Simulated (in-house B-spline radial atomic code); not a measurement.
# Ac⁺: a fraction of an electron removed from 7s, part 2 of 2

The exact energy is linear between whole electron numbers. How far does AM05 stray from that for Ac⁺, with charge removed from 7s step by step?

Calculated with an in-house B-spline radial atomic code; scalar-relativistic (X2C) AM05, spin-polarised. The exact energy is linear between whole electron numbers. How far does AM05 stray from that for Ac⁺, with charge removed from 7s step by step? The steps go on from the part before.

**8. 0.58 electron removed from 7s**

Settings, as recorded:

```ini
Z = 89
electrons = 87.42
configuration = [Rn] 7s1.42
hamiltonian = x2c
method = am05
spin_polarised = True
nucleus = fermi
rms_radius = 5.669742287528599
mass_number = 227
atomic_mass = 227.027750594
speed_of_light = 137.035999084
```

Results of the run:

```text
status: converged
iterations: 10
energy [hartree]: {"total": -25697.7448362, "kinetic": 30946.6391549, "nuclear": -65858.23952, "coulomb": 9656.54902388, "xc": -442.693494971}
orbitals [hartree, bohr; first row names the columns]:
  - ["name", "occ", "eps", "<r>"]
  - ["1s up", 1.0, -3912.7889, 0.013421]
  - ["1s down", 1.0, -3912.7887, 0.013421]
  - ["2s up", 1.0, -722.53992, 0.059259]
  - ["2s down", 1.0, -722.53979, 0.059259]
  - ["2p up", 3.0, -611.64515, 0.054843]
  - ["2p down", 3.0, -611.64504, 0.054843]
  - ["3s up", 1.0, -180.52074, 0.15474]
  - ["3s down", 1.0, -180.52062, 0.15474]
  - ["3p up", 3.0, -149.28336, 0.15771]
  - ["3p down", 3.0, -149.28325, 0.15771]
  - ["3d up", 5.0, -118.78879, 0.14417]
  - ["3d down", 5.0, -118.78868, 0.14417]
  - ["4s up", 1.0, -45.131809, 0.33795]
  - ["4s down", 1.0, -45.13164, 0.33795]
  - ["4p up", 3.0, -34.837252, 0.36136]
  - ["4p down", 3.0, -34.837065, 0.36136]
  - ["4d up", 5.0, -23.443207, 0.37765]
  - ["4d down", 5.0, -23.442998, 0.37765]
  - ["5s up", 1.0, -10.00835, 0.71507]
  - ["5s down", 1.0, -10.007964, 0.71506]
  - ["5p up", 3.0, -6.8714362, 0.80253]
  - ["5p down", 3.0, -6.8709398, 0.8025]
  - ["4f up", 7.0, -11.438991, 0.37907]
  - ["4f down", 7.0, -11.438778, 0.37907]
  - ["5d up", 5.0, -3.340811, 0.96198]
  - ["5d down", 5.0, -3.3400346, 0.96192]
  - ["6s up", 1.0, -1.8883856, 1.5969]
  - ["6s down", 1.0, -1.887241, 1.5959]
  - ["6p up", 3.0, -1.1417013, 1.9452]
  - ["6p down", 3.0, -1.1389994, 1.9381]
  - ["7s up", 1.0, -0.45991182, 3.7836]
  - ["7s down", 0.42, -0.44162537, 3.8042]
sum_r [bohr^k]: {"-1": 776.4478, "1": 51.18801, "2": 75.42296}
energy_minus_base [hartree]: 0.2261751
```

Wall time 0.21 s (1 thread, shared host).

**9. 0.69 electron removed from 7s**

Changes to the settings of step 8:

```diff
@@ -1,4 +1,4 @@
 Z = 89
-electrons = 87.42
-configuration = [Rn] 7s1.42
+electrons = 87.31
+configuration = [Rn] 7s1.31
 hamiltonian = x2c
```

Results of the run:

```text
status: converged
iterations: 10
energy [hartree]: {"total": -25697.6951758, "kinetic": 30946.5786133, "nuclear": -65855.6435177, "coulomb": 9654.04459179, "xc": -442.674863171}
orbitals [hartree, bohr; first row names the columns]:
  - ["name", "occ", "eps", "<r>"]
  - ["1s up", 1.0, -3912.8179, 0.013421]
  - ["1s down", 1.0, -3912.8176, 0.013421]
  - ["2s up", 1.0, -722.5688, 0.059259]
  - ["2s down", 1.0, -722.56864, 0.059259]
  - ["2p up", 3.0, -611.67403, 0.054843]
  - ["2p down", 3.0, -611.6739, 0.054843]
  - ["3s up", 1.0, -180.54959, 0.15474]
  - ["3s down", 1.0, -180.54945, 0.15474]
  - ["3p up", 3.0, -149.31222, 0.15771]
  - ["3p down", 3.0, -149.31208, 0.15771]
  - ["3d up", 5.0, -118.81764, 0.14417]
  - ["3d down", 5.0, -118.81751, 0.14417]
  - ["4s up", 1.0, -45.160641, 0.33795]
  - ["4s down", 1.0, -45.160436, 0.33795]
  - ["4p up", 3.0, -34.866081, 0.36136]
  - ["4p down", 3.0, -34.865854, 0.36136]
  - ["4d up", 5.0, -23.472033, 0.37765]
  - ["4d down", 5.0, -23.471781, 0.37765]
  - ["5s up", 1.0, -10.037097, 0.71507]
  - ["5s down", 1.0, -10.03663, 0.71506]
  - ["5p up", 3.0, -6.9001576, 0.80253]
  - ["5p down", 3.0, -6.8995567, 0.80249]
  - ["4f up", 7.0, -11.467816, 0.37907]
  - ["4f down", 7.0, -11.467558, 0.37907]
  - ["5d up", 5.0, -3.3694818, 0.96195]
  - ["5d down", 5.0, -3.3685423, 0.96189]
  - ["6s up", 1.0, -1.9167261, 1.5966]
  - ["6s down", 1.0, -1.9153087, 1.5954]
  - ["6p up", 3.0, -1.1697427, 1.9442]
  - ["6p down", 3.0, -1.1663787, 1.9356]
  - ["7s up", 1.0, -0.48356055, 3.7573]
  - ["7s down", 0.31, -0.46130516, 3.7811]
sum_r [bohr^k]: {"-1": 776.4185, "1": 50.72459, "2": 73.30443}
energy_minus_base [hartree]: 0.275835455
```

Wall time 0.21 s (1 thread, shared host).

**10. 0.85 electron removed from 7s**

Changes to the settings of step 9:

```diff
@@ -1,4 +1,4 @@
 Z = 89
-electrons = 87.31
-configuration = [Rn] 7s1.31
+electrons = 87.15
+configuration = [Rn] 7s1.15
 hamiltonian = x2c
```

Results of the run:

```text
status: converged
iterations: 10
energy [hartree]: {"total": -25697.6190579, "kinetic": 30946.4856802, "nuclear": -65851.8144739, "coulomb": 9650.35791285, "xc": -442.648177048}
orbitals [hartree, bohr; first row names the columns]:
  - ["name", "occ", "eps", "<r>"]
  - ["1s up", 1.0, -3912.8607, 0.013421]
  - ["1s down", 1.0, -3912.8602, 0.013421]
  - ["2s up", 1.0, -722.61139, 0.059259]
  - ["2s down", 1.0, -722.61118, 0.059259]
  - ["2p up", 3.0, -611.7166, 0.054843]
  - ["2p down", 3.0, -611.71644, 0.054843]
  - ["3s up", 1.0, -180.59214, 0.15474]
  - ["3s down", 1.0, -180.59196, 0.15474]
  - ["3p up", 3.0, -149.35476, 0.15771]
  - ["3p down", 3.0, -149.35458, 0.15771]
  - ["3d up", 5.0, -118.86019, 0.14417]
  - ["3d down", 5.0, -118.86002, 0.14417]
  - ["4s up", 1.0, -45.203147, 0.33795]
  - ["4s down", 1.0, -45.202888, 0.33795]
  - ["4p up", 3.0, -34.908581, 0.36136]
  - ["4p down", 3.0, -34.908295, 0.36136]
  - ["4d up", 5.0, -23.514529, 0.37765]
  - ["4d down", 5.0, -23.51421, 0.37765]
  - ["5s up", 1.0, -10.079471, 0.71507]
  - ["5s down", 1.0, -10.078881, 0.71505]
  - ["5p up", 3.0, -6.9424931, 0.80252]
  - ["5p down", 3.0, -6.9417338, 0.80247]
  - ["4f up", 7.0, -11.51031, 0.37907]
  - ["4f down", 7.0, -11.509984, 0.37907]
  - ["5d up", 5.0, -3.4117398, 0.96192]
  - ["5d down", 5.0, -3.4105528, 0.96183]
  - ["6s up", 1.0, -1.9584805, 1.5963]
  - ["6s down", 1.0, -1.9566231, 1.5946]
  - ["6p up", 3.0, -1.2110348, 1.9427]
  - ["6p down", 3.0, -1.2066036, 1.9318]
  - ["7s up", 1.0, -0.51821664, 3.7198]
  - ["7s down", 0.15, -0.490282, 3.7494]
sum_r [bohr^k]: {"-1": 776.3754, "1": 50.0599, "2": 70.31041}
energy_minus_base [hartree]: 0.351953369
```

Run time: 0.21 s. Hardware: 1 thread, shared host.

**11. 0.94 electron removed from 7s**

Changes to the settings of step 10:

```diff
@@ -1,4 +1,4 @@
 Z = 89
-electrons = 87.15
-configuration = [Rn] 7s1.15
+electrons = 87.06
+configuration = [Rn] 7s1.06
 hamiltonian = x2c
```

Results of the run:

```text
status: converged
iterations: 10
energy [hartree]: {"total": -25697.5741799, "kinetic": 30946.430879, "nuclear": -65849.633573, "coulomb": 9648.26188542, "xc": -442.63337128}
orbitals [hartree, bohr; first row names the columns]:
  - ["name", "occ", "eps", "<r>"]
  - ["1s up", 1.0, -3912.885, 0.013421]
  - ["1s down", 1.0, -3912.8845, 0.013421]
  - ["2s up", 1.0, -722.63563, 0.059259]
  - ["2s down", 1.0, -722.6354, 0.059259]
  - ["2p up", 3.0, -611.74084, 0.054843]
  - ["2p down", 3.0, -611.74066, 0.054843]
  - ["3s up", 1.0, -180.61636, 0.15474]
  - ["3s down", 1.0, -180.61616, 0.15474]
  - ["3p up", 3.0, -149.37898, 0.15771]
  - ["3p down", 3.0, -149.37878, 0.15771]
  - ["3d up", 5.0, -118.88441, 0.14417]
  - ["3d down", 5.0, -118.88422, 0.14417]
  - ["4s up", 1.0, -45.227346, 0.33795]
  - ["4s down", 1.0, -45.227055, 0.33795]
  - ["4p up", 3.0, -34.932777, 0.36136]
  - ["4p down", 3.0, -34.932456, 0.36136]
  - ["4d up", 5.0, -23.538722, 0.37765]
  - ["4d down", 5.0, -23.538365, 0.37765]
  - ["5s up", 1.0, -10.103593, 0.71507]
  - ["5s down", 1.0, -10.102931, 0.71504]
  - ["5p up", 3.0, -6.966592, 0.80252]
  - ["5p down", 3.0, -6.9657399, 0.80246]
  - ["4f up", 7.0, -11.534502, 0.37907]
  - ["4f down", 7.0, -11.534136, 0.37906]
  - ["5d up", 5.0, -3.4357932, 0.9619]
  - ["5d down", 5.0, -3.434461, 0.9618]
  - ["6s up", 1.0, -1.982238, 1.5961]
  - ["6s down", 1.0, -1.9801074, 1.5942]
  - ["6p up", 3.0, -1.2345164, 1.9418]
  - ["6p down", 3.0, -1.2294337, 1.9296]
  - ["7s up", 1.0, -0.53781093, 3.6991]
  - ["7s down", 0.06, -0.50712233, 3.734]
sum_r [bohr^k]: {"-1": 776.3508, "1": 49.69062, "2": 68.66887}
energy_minus_base [hartree]: 0.396831408
```

It took 0.21 s on 1 thread, shared host.

**12. 1 electron removed from 7s**

Changes to the settings of step 11:

```diff
@@ -1,4 +1,4 @@
 Z = 89
-electrons = 87.06
-configuration = [Rn] 7s1.06
+electrons = 87.0
+configuration = [Rn] 7s1
 hamiltonian = x2c
```

Results of the run:

```text
status: converged
iterations: 10
energy [hartree]: {"total": -25697.5434006, "kinetic": 30946.3933471, "nuclear": -65848.169135, "coulomb": 9646.85594146, "xc": -442.623554216}
orbitals [hartree, bohr; first row names the columns]:
  - ["name", "occ", "eps", "<r>"]
  - ["1s up", 1.0, -3912.9013, 0.013421]
  - ["1s down", 1.0, -3912.9008, 0.013421]
  - ["2s up", 1.0, -722.65191, 0.059259]
  - ["2s down", 1.0, -722.65166, 0.059259]
  - ["2p up", 3.0, -611.75712, 0.054843]
  - ["2p down", 3.0, -611.75692, 0.054843]
  - ["3s up", 1.0, -180.63262, 0.15474]
  - ["3s down", 1.0, -180.6324, 0.15474]
  - ["3p up", 3.0, -149.39524, 0.15771]
  - ["3p down", 3.0, -149.39503, 0.15771]
  - ["3d up", 5.0, -118.90067, 0.14417]
  - ["3d down", 5.0, -118.90047, 0.14417]
  - ["4s up", 1.0, -45.243591, 0.33795]
  - ["4s down", 1.0, -45.243279, 0.33795]
  - ["4p up", 3.0, -34.94902, 0.36136]
  - ["4p down", 3.0, -34.948675, 0.36136]
  - ["4d up", 5.0, -23.554964, 0.37765]
  - ["4d down", 5.0, -23.55458, 0.37765]
  - ["5s up", 1.0, -10.119785, 0.71506]
  - ["5s down", 1.0, -10.119074, 0.71504]
  - ["5p up", 3.0, -6.9827687, 0.80251]
  - ["5p down", 3.0, -6.981853, 0.80245]
  - ["4f up", 7.0, -11.550742, 0.37907]
  - ["4f down", 7.0, -11.55035, 0.37906]
  - ["5d up", 5.0, -3.4519385, 0.96189]
  - ["5d down", 5.0, -3.450507, 0.96178]
  - ["6s up", 1.0, -1.99818, 1.596]
  - ["6s down", 1.0, -1.9958562, 1.5939]
  - ["6p up", 3.0, -1.2502669, 1.9412]
  - ["6p down", 3.0, -1.244736, 1.9282]
  - ["7s up", 1.0, -0.55090526, 3.6854]
sum_r [bohr^k]: {"-1": 776.3343, "1": 49.44613, "2": 67.58992}
energy_minus_base [hartree]: 0.427610624
```

It took 0.21 s on 1 thread, shared host.

**13. Results**

What follows sums up all 2 parts.

| fraction | energy change (eV) | less the straight line (eV) | level 7s down (eV) | sum of <r²> (bohr²) |
| --- | --- | --- | --- | --- |
| 0 | 0.0000 | 0.0000 | -9.208 | 87.529 |
| 0.11 | 1.0421 | -0.2379 | -9.739 | 85.099 |
| 0.15 | 1.4355 | -0.3099 | -9.933 | 84.233 |
| 0.34 | 3.4102 | -0.5460 | -10.853 | 80.230 |
| 0.44 | 4.5197 | -0.6001 | -11.338 | 78.195 |
| 0.5 | 5.2087 | -0.6092 | -11.629 | 76.996 |
| 0.58 | 6.1545 | -0.5943 | -12.017 | 75.423 |
| 0.69 | 7.5059 | -0.5229 | -12.553 | 73.304 |
| 0.85 | 9.5771 | -0.3134 | -13.341 | 70.310 |
| 0.94 | 10.7983 | -0.1394 | -13.800 | 68.669 |
| 1 | 11.6359 | 0.0000 | empty | 67.590 |

What this shows: From fraction 0 to 1 the energy changes by 11.636 eV. It sags under the straight line by up to 0.61 eV (at 0.5); exact theory is straight between whole electron numbers, so this convex bend is an error (delocalisation) that favours fractional charges. Slater's transition state, the slope from the orbital energy at fraction 0.5 (Janak's theorem), gives 11.629 eV for the whole step. The tabulated ionisation energy is 11.75 ± 0.03 eV (semi-empirical; NIST Atomic Spectra Database), so the whole step is off by -0.11 eV, and minus the highest level at fraction 0 (9.208 eV) by -2.54 eV. Spin-orbit coupling is left out.
